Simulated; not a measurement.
# Bi2B3Br: a trial structure relaxed, part 3 of 3

Where does this trial cell of Bi2B3Br go when cell and atoms are let free?

DFT PBE, scalar-relativistic, plane waves, PAW. The steps go on from the part before.

**4. Relaxation repeated from the relaxed cell**

The input, input.yaml:

```yaml
crystal:
  lattice:
    - [6.3296846803, 0.0, 0.0]
    - [-3.1648423402, 5.4816677311, 0.0]
    - [0.0, 0.0, 3.6056532593]
  atoms:
    - { symbol: B, position: [0.5, 0.0, 0.5] }
    - { symbol: B, position: [0.0, 0.5, 0.5] }
    - { symbol: B, position: [0.5, 0.5, 0.5] }
    - { symbol: Bi, position: [0.6666666667, 0.3333333333, 0.0] }
    - { symbol: Bi, position: [0.3333333333, 0.6666666667, 0.0] }
    - { symbol: Br, position: [0.0, 0.0, 0.0] }
basis:
  ecutwfc: 420
kpoints:
  mp_grid: { grid: [6, 6, 10] }
hamiltonian:
  xc: pbe
scf:
  occupations: { method: gaussian, width: 0.1 }
output:
  forces: true
  stress: true
  eigenvalues: true
relax:
  adjacent_minimum: "off"
  f_tol: 0.01
  max_steps: 80
  cell: { stress_tol: 0.05 }
```

On the command line:

```
$ dft run input.yaml --threads 1 --pin off --max-ram 2560MiB --backend cpu --events-out ev --progress --plain --runs-dir out
```

The log of the run (excerpt; [...] marks lines left out):

```text
Warning: RAYON_NUM_THREADS=1 ignored (pool sized by the plan → 1); use --threads N
[...]
Pseudopotentials: kind: paw
Pseudopotential: B, paw, valence charge 3, recommended cutoff 420 eV (normal), B.paw
Pseudopotential: Bi, paw, valence charge 15, recommended cutoff 420 eV (normal), Bi.paw
Pseudopotential: Br, paw, valence charge 7, recommended cutoff 420 eV (normal), Br.paw
Functional definition: PBE
[...]
Crystal: 6 atoms, lattice volume = 125.106 Å³
[...]
  cell:  # Å, volume = 125.1062 Å³
    - [6.32968468030867, 2.8867710355179008e-11, 0.0]
    - [-3.164842340179335, 5.4816677310780575, 0.0]
    - [0.0, 0.0, 3.6056532593]
  atoms:
    - { symbol: B, position: [0.49999999999999994, 0.0, 0.5] }
    - { symbol: B, position: [5.551115123125783e-17, 0.5, 0.5] }
    - { symbol: B, position: [0.5, 0.49999999999999994, 0.5] }
    - { symbol: Bi, position: [0.6666666666666667, 0.3333333333333333, 0.0] }
    - { symbol: Bi, position: [0.3333333333333333, 0.6666666666666667, 0.0] }
    - { symbol: Br, position: [0.0, 0.0, 0.0] }
```

Wall time 17 s (1 thread of Arm Neoverse V2, shared host); peak memory 0.44 GiB.

Relaxation path:

```csv
step,E - E(step 1) (eV/cell),largest force component (eV/Å),pressure (GPa),volume (Å³)
1,0.0000,0.0000,0.00,125.11
2,0.0000,0.0000,0.00,125.11
```

Step 1 is the start. Step 2 repeats the geometry before it on a plane-wave basis chosen anew for that cell, so its energy need not be comparable with the rows above.

|  | before | after | change |
| --- | --- | --- | --- |
| a (Å) | 6.330 | 6.330 | 0.0 % |
| b (Å) | 6.330 | 6.330 | 0.0 % |
| c (Å) | 3.606 | 3.606 | 0.0 % |
| volume (Å³/atom) | 20.85 | 20.85 | 0.0 % |
| shortest distance (Å) | 2.567 | 2.567 | 0.0 % |
| space group (0.01 Å) | P6/mmm | P6/mmm | same |

The run keeps the 24 symmetry operations of the start, so it could not have lowered the symmetry.

**5. Variant: mixing.algorithm anderson, mixing.beta 0.9, mixing.ndim 16**

input.yaml: that of step 4 with these lines changed.

```diff
@@ -20,10 +20,6 @@
   occupations: { method: gaussian, width: 0.1 }
+  mixing: { algorithm: anderson, beta: 0.9, ndim: 16 }
 output:
   forces: true
+  eigenvalues: true
   stress: true
-  eigenvalues: true
-relax:
-  adjacent_minimum: "off"
-  f_tol: 0.01
-  max_steps: 80
-  cell: { stress_tol: 0.05 }
```

On the command line:

```
$ dft run input.yaml --threads 1 --pin off --max-ram 2560MiB --backend cpu --events-out ev --progress --plain --runs-dir out
```

The log of the run (excerpt; [...] marks lines left out):

```text
Warning: RAYON_NUM_THREADS=1 ignored (pool sized by the plan → 1); use --threads N
[...]
[... 5 set-up lines as earlier in the session ...]
[...]
Crystal: 6 atoms, lattice volume = 125.106 Å³
[...]
  atom   3  B     -0.00000000     0.00000000     0.00000000
  atom   4  Bi     0.00000000     0.00000000    -0.00000000
  atom   5  Bi    -0.00000000    -0.00000000     0.00000000
  atom   6  Br    -0.00000000    -0.00000000     0.00000000
[...]
--- Stress (GPa, compression-positive) ---
        0.006441       0.000000      -0.000000
       -0.000000       0.006441      -0.000000
       -0.000000      -0.000000      -0.002851
  P = ⅓ Tr σ = 0.0033 GPa (0.033 kbar)
--- Band table (eV; the first three rows and the last of 42) ---
[...]
```

Wall time 7.3 s (1 thread of Arm Neoverse V2, shared host); peak memory 0.42 GiB.

| run | ending | energy change | pressure (GPa) | gap (eV) | force (eV/Å) | cycles | time |
| --- | --- | --- | --- | --- | --- | --- | --- |
| step 4 | converged | 0 | 0.0 | 0.00 | 0.00 | - | 17 s |
| variant | converged | 0.0 meV/atom | 0.0 | 0.00 | 0.00 | 7 | 7.3 s |

The changed mixing doesn't alter the result here (within 0.5 meV/atom).

**6. What came out**

What follows sums up all 3 parts. Changes of volume or cell count from the first structure of part 1.

| quantity | value |
| --- | --- |
| symmetry at the end (tolerance 0.05 Å) | space group P6/mmm (No. 191) |
| conventional cell | a = 6.330 Å, b = 6.330 Å, c = 3.606 Å, α = 90.00°, β = 90.00°, γ = 120.00° |
| volume | 20.85 Å³/atom |
| energy over the elements | +1.50 eV/atom |
| gap on the mesh | none (metal) |

**Reading.** The space group P6/mmm (No. 191) is kept, and the volume per atom grows by 7.4 % from the first guess. With a positive formation energy it can't be a ground state. No finished test with a distortion of lower symmetry is shown, so the end may be a saddle point. Spin-orbit coupling is left out for Bi.
